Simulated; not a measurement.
# Si(CF3)H3 (CH3F3Si): single points with varied inputs

How do the results and run time of Si(CF3)H3 (CH3F3Si) respond when the settings are drawn wide?

The runs use an electronic-structure code, Gaussian basis; the settings change from run to run.

### 1 The geometry

The geometry comes from an earlier relaxation with r2SCAN-D4/def2-SVP; it is a stationary point, not always the lowest conformer.

8 atoms, charge 0, spin multiplicity 1.

Atoms are counted from 1 here; the program's logs count them from 0.

Bond lengths: Si1–C2 1.930 Å, Si1–H6 1.487 Å, Si1–H7 1.487 Å, Si1–H8 1.487 Å, C2–F3 1.350 Å, C2–F4 1.350 Å, C2–F5 1.350 Å. Angles: C2–Si1–H6 107.6°, C2–Si1–H7 107.6°, C2–Si1–H8 107.6°, H6–Si1–H7 111.3°, H6–Si1–H8 111.3°, H7–Si1–H8 111.3°, Si1–C2–F3 111.7°, Si1–C2–F4 111.7°, Si1–C2–F5 111.7°, F3–C2–F4 107.1°, F3–C2–F5 107.1°, F4–C2–F5 107.1°.

### 2 revPBE0/def2-SVPD

This run has charge +1, multiplicity 2, restricted open-shell orbitals, coordinates scaled by 1.12, finite nuclei, D3(BJ) dispersion, relativity set to none, the search for lower states set to full.

in.yaml

```yaml
crystal:
  periodic: [false, false, false]
  atoms:
    - {symbol: Si, position_ang: [-0.002751, 0.003405, -1.102078]}
    - {symbol: C, position_ang: [0.002619, -0.003266, 1.059386]}
    - {symbol: F, position_ang: [-1.397862, 0.082769, 1.623432]}
    - {symbol: F, position_ang: [0.781013, 1.165182, 1.621282]}
    - {symbol: F, position_ang: [0.628961, -1.262975, 1.614144]}
    - {symbol: H, position_ang: [1.581228, -0.083383, -1.609574]}
    - {symbol: H, position_ang: [-0.720076, 1.421972, -1.599253]}
    - {symbol: H, position_ang: [-0.873132, -1.323704, -1.607338]}
basis:
  gaussian: {orbitals: def2-SVPD, nuclear_model: gaussian}
total_charge: 1
magnetization: {spin_polarized: false, initial_magnetization: 1}
hamiltonian: {xc: {name: revPBE0}, dispersion: d3bj, pseudopotentials: {relativity: none}}
scf: {lower_state_search: full}
```

The run is started by

```sh
$ dft run in.yaml --threads 4 --pin off --events-out ev --progress --plain --max-ram 3916MiB
```

The program printed:

```text
Functional definition: revPBE0
  name "revPBE0"
  cite "Zhang & Yang, Phys. Rev. Lett. 80, 890 (1998) doi:10.1103/PhysRevLett.80.890"
  cite "Adamo & Barone, J. Chem. Phys. 110, 6158 (1999) doi:10.1063/1.478522"
  cite "Perdew, Burke & Ernzerhof, Phys. Rev. Lett. 77, 3865 (1996) doi:10.1103/PhysRevLett.77.3865"
  parameter a = 0.25
  parameter kappa = 1.245
  parameter beta = 0.06672455060314922
  exchange = (1 - a)*pbe_x(kappa = kappa, mu = beta*pi^2/3) + a*exact_x
  correlation = pbe_c(beta = beta)
1161 factors; their error is unknown
mean field evaluation 1: about -17072.5789 eV, gradient 7.8e1 eV
mean field evaluation 2: about -16953.1735 eV, gradient 2.4e2 eV
mean field evaluation 4: about -17081.5459 eV, gradient 3.1e1 eV
mean field evaluation 8: about -17082.1528 eV, gradient 1.8e1 eV
mean field evaluation 16: about -17084.1932 eV, gradient 1.1e0 eV
mean field evaluation 32: about -17084.3120 eV, gradient 1.8e-4 eV
mean field evaluation 64: about -17084.2445 eV, gradient 1.1e0 eV
mean field evaluation 96: about -17061.0853 eV, gradient 4.3e1 eV
mean field evaluation 128: about -16946.3074 eV, gradient 1.8e2 eV
mean field evaluation 160: about -17081.3264 eV, gradient 2.9e1 eV
mean field evaluation 192: about -16939.0524 eV, gradient 2.0e2 eV
mean field evaluation 224: about -17084.2008 eV, gradient 1.3e-1 eV
mean field evaluation 256: about -17084.1275 eV, gradient 4.1e0 eV
mean field evaluation 288: about -16949.3585 eV, gradient 2.0e2 eV
mean field -17084.31195164 eV, -627.8368840601 hartree, gradient 8.4e-6 eV, S^2 0.750000; 14 other end points of the search recorded, 0 dependent functions left out
reference -17084.31200162 eV, -627.8368858969 hartree; 25, 24 occupied and 112, 113 virtual orbitals, 1161 factors
Total energy: -17084.58600254 eV, -627.8469552451 hartree
```

Wall time 20 s (4 threads of Arm Neoverse V2, shared host); peak memory 0.58 GiB.

### 3 RPBE/6-31G

Options: a point charge of 2.00 e beside it, D3(BJ) with three-body dispersion, high accuracy, the search for lower states set to off.

in.yaml

```yaml
crystal:
  periodic: [false, false, false]
  atoms:
    - {symbol: Si, position_ang: [-0.002456, 0.003040, -0.983998]}
    - {symbol: C, position_ang: [0.002339, -0.002916, 0.945880]}
    - {symbol: F, position_ang: [-1.248091, 0.073901, 1.449493]}
    - {symbol: F, position_ang: [0.697333, 1.040341, 1.447573]}
    - {symbol: F, position_ang: [0.561572, -1.127656, 1.441200]}
    - {symbol: H, position_ang: [1.411811, -0.074449, -1.437120]}
    - {symbol: H, position_ang: [-0.642925, 1.269618, -1.427905]}
    - {symbol: H, position_ang: [-0.779582, -1.181879, -1.435123]}
basis:
  gaussian: {orbitals: 6-31G, point_charges: [{charge: 2.00, position_ang: [4.686, -0.681, 0.786]}]}
hamiltonian: {xc: {name: RPBE}, dispersion: d3bjatm}
accuracy: high
scf: {lower_state_search: off}
output: {forces: true}
```

Same command.

The program printed, shortened:

```text
Functional definition: RPBE
  name "RPBE"
  cite "Hammer, Hansen & Nørskov, Phys. Rev. B 59, 7413 (1999) doi:10.1103/PhysRevB.59.7413"
  cite "Perdew, Burke & Ernzerhof, Phys. Rev. Lett. 77, 3865 (1996) doi:10.1103/PhysRevLett.77.3865"
[...]
1323 factors; integrals over basis functions are off by at most 5.2e-9 eV
[...]
mean field -17108.54778236 eV, -628.7275344117 hartree, gradient 5.5e-8 eV, S^2 0.000000; 0 other end points of the search recorded, 0 dependent functions left out
[...]
reference -17108.54778532 eV, -628.7275345205 hartree; 25, 25 occupied and 30, 30 virtual orbitals, 1323 factors
Total energy: -17109.28957296 eV, -628.7547947134 hartree
Atom 0 at    -0.002456     0.003040    -0.983998 Å, force    -1.022066     0.114826    -0.473913 eV/Å
Atom 1 at     0.002339    -0.002916     0.945880 Å, force    -1.497987     0.283232    -2.347003 eV/Å
Atom 2 at    -1.248091     0.073901     1.449493 Å, force    -2.068173     0.100811     0.628601 eV/Å
Atom 3 at     0.697333     1.040341     1.447573 Å, force     2.070383     2.400032     1.122566 eV/Å
Atom 4 at     0.561572    -1.127656     1.441200 Å, force     1.864219    -2.819634     1.165493 eV/Å
Atom 5 at     1.411811    -0.074449    -1.437120 Å, force     0.771879    -0.069025    -0.007093 eV/Å
Atom 6 at    -0.642925     1.269618    -1.427905 Å, force     0.040996     0.243783    -0.069774 eV/Å
Atom 7 at    -0.779582    -1.181879    -1.435123 Å, force     0.009294    -0.270476    -0.067016 eV/Å
Dipole moment:    -0.362389     0.054665    -0.470998 e Å
Checks for a lower state left out: stability, starts, cluster_reference, orbital_swaps, neighbouring_geometries, increment
```

Wall time 1.2 s (4 threads of Arm Neoverse V2, shared host).

Largest force 3.575 eV/Å, dipole 2.87 D.

### 4 B3LYP5/cc-pVDZ

This run has the search for lower states set to light.

in.yaml, as its differences from that of step 3:

```diff
@@ -12,6 +12,4 @@
 basis:
-  gaussian: {orbitals: 6-31G, point_charges: [{charge: 2.00, position_ang: [4.686, -0.681, 0.786]}]}
-hamiltonian: {xc: {name: RPBE}, dispersion: d3bjatm}
-accuracy: high
-scf: {lower_state_search: off}
-output: {forces: true}
+  gaussian: {orbitals: cc-pVDZ}
+hamiltonian: {xc: {name: B3LYP5}}
+scf: {lower_state_search: light}
```

Same command.

The program printed, shortened:

```text
Functional definition: B3LYP5
  name "B3LYP5"
  cite "Stephens, Devlin, Chabalowski & Frisch, J. Phys. Chem. 98, 11623 (1994) doi:10.1021/j100096a001"
  cite "Becke, Phys. Rev. A 38, 3098 (1988) doi:10.1103/PhysRevA.38.3098"
  cite "Lee, Yang & Parr, Phys. Rev. B 37, 785 (1988) doi:10.1103/PhysRevB.37.785"
  cite "Vosko, Wilk & Nusair, Can. J. Phys. 58, 1200 (1980) doi:10.1139/p80-159"
[...]
828 factors; integrals over basis functions are off by at most 9.7e-4 eV
[...]
mean field -17109.46793089 eV, -628.7613492463 hartree, gradient 1.1e-5 eV, S^2 0.000000; 0 other end points of the search recorded, 0 dependent functions left out
reference -17109.46813156 eV, -628.7613566210 hartree; 25, 25 occupied and 64, 64 virtual orbitals, 828 factors
Total energy: -17109.46813156 eV, -628.7613566210 hartree
```

Run time: 0.75 s. Hardware: 4 threads of Arm Neoverse V2, shared host.

### 5 B97/def2-TZVP

Set apart from the defaults: charge +1, multiplicity 2, atoms shaken by 0.08 Å, finite nuclei.

in.yaml

```yaml
crystal:
  periodic: [false, false, false]
  atoms:
    - {symbol: Si, position_ang: [-0.055579, 0.041001, -0.986027]}
    - {symbol: C, position_ang: [0.118035, -0.063774, 0.899671]}
    - {symbol: F, position_ang: [-1.214931, 0.116870, 1.487435]}
    - {symbol: F, position_ang: [0.672898, 1.003699, 1.418819]}
    - {symbol: F, position_ang: [0.641477, -1.357641, 1.460801]}
    - {symbol: H, position_ang: [1.487239, -0.086166, -1.366728]}
    - {symbol: H, position_ang: [-0.648835, 1.158490, -1.489166]}
    - {symbol: H, position_ang: [-0.687366, -1.080636, -1.480742]}
basis:
  gaussian: {orbitals: def2-TZVP, nuclear_model: gaussian}
total_charge: 1
magnetization: {spin_polarized: true, initial_magnetization: 1}
hamiltonian: {xc: {name: B97}}
scf: {omitted_lower_state_checks: [starts]}
output: {forces: true}
```

Launched as before.

The program printed, shortened:

```text
Functional definition: B97
  name "B97"
  cite "Becke, J. Chem. Phys. 107, 8554 (1997) doi:10.1063/1.475007"
[...]
      + integral(e_c_pw_opposite_spin*poly(b97_u_opposite, cos0, cos1, cos2))
[...]
1041 factors; their error is unknown
[...]
mean field -17100.87521416 eV, -628.4455727309 hartree, gradient 2.1e-5 eV, S^2 0.757952; 0 other end points of the search recorded, 0 dependent functions left out
[...]
reference -17100.87523608 eV, -628.4455735363 hartree; 25, 24 occupied and 154, 155 virtual orbitals, 1041 factors
Total energy: -17100.87523608 eV, -628.4455735363 hartree
Atom 0 at    -0.055579     0.041001    -0.986027 Å, force     0.934570    -1.138538    -1.424657 eV/Å
Atom 1 at     0.118035    -0.063774     0.899671 Å, force    -0.871128    -1.296491     7.701370 eV/Å
Atom 2 at    -1.214931     0.116870     1.487435 Å, force     1.803937    -1.528028    -2.593294 eV/Å
Atom 3 at     0.672898     1.003699     1.418819 Å, force     1.428370    -0.969024    -0.951557 eV/Å
Atom 4 at     0.641477    -1.357641     1.460801 Å, force    -1.454951     4.175336    -2.347749 eV/Å
Atom 5 at     1.487239    -0.086166    -1.366728 Å, force    -0.044965     0.135489     0.630165 eV/Å
Atom 6 at    -0.648835     1.158490    -1.489166 Å, force    -0.889772     2.552807    -0.509225 eV/Å
Atom 7 at    -0.687366    -1.080636    -1.480742 Å, force    -0.906062    -1.931551    -0.505053 eV/Å
Dipole moment:     0.188286     0.151004    -1.127221 e Å
Checks for a lower state left out: starts
```

It took 8 s on 4 threads of Arm Neoverse V2, shared host; peak memory 0.57 GiB.

Largest force 7.858 eV/Å, ⟨S²⟩ 0.758.

### 6 All runs side by side

```
            level  charge  multiplicity               geometry  functions  energy (eV)    time
revPBE0/def2-SVPD       1             2                 scaled        137   -17084.586    20 s
       RPBE/6-31G       0             1  relaxed, point charge         55   -17109.290   1.2 s
   B3LYP5/cc-pVDZ       0             1                relaxed         89   -17109.468  0.75 s
    B97/def2-TZVP       1             2                 shaken        179   -17100.875     8 s
```

### 7 Outcome

| quantity | value |
| --- | --- |
| runs | 4 |
| quickest | B3LYP5/cc-pVDZ, 0.75 s |
| slowest | revPBE0/def2-SVPD, 20 s |

The runs differ in state or geometry as well as level, so their energies can't be set against each other. revPBE0/def2-SVPD took 27 times as long as B3LYP5/cc-pVDZ. The jobs differ in tasks and options as well as level.
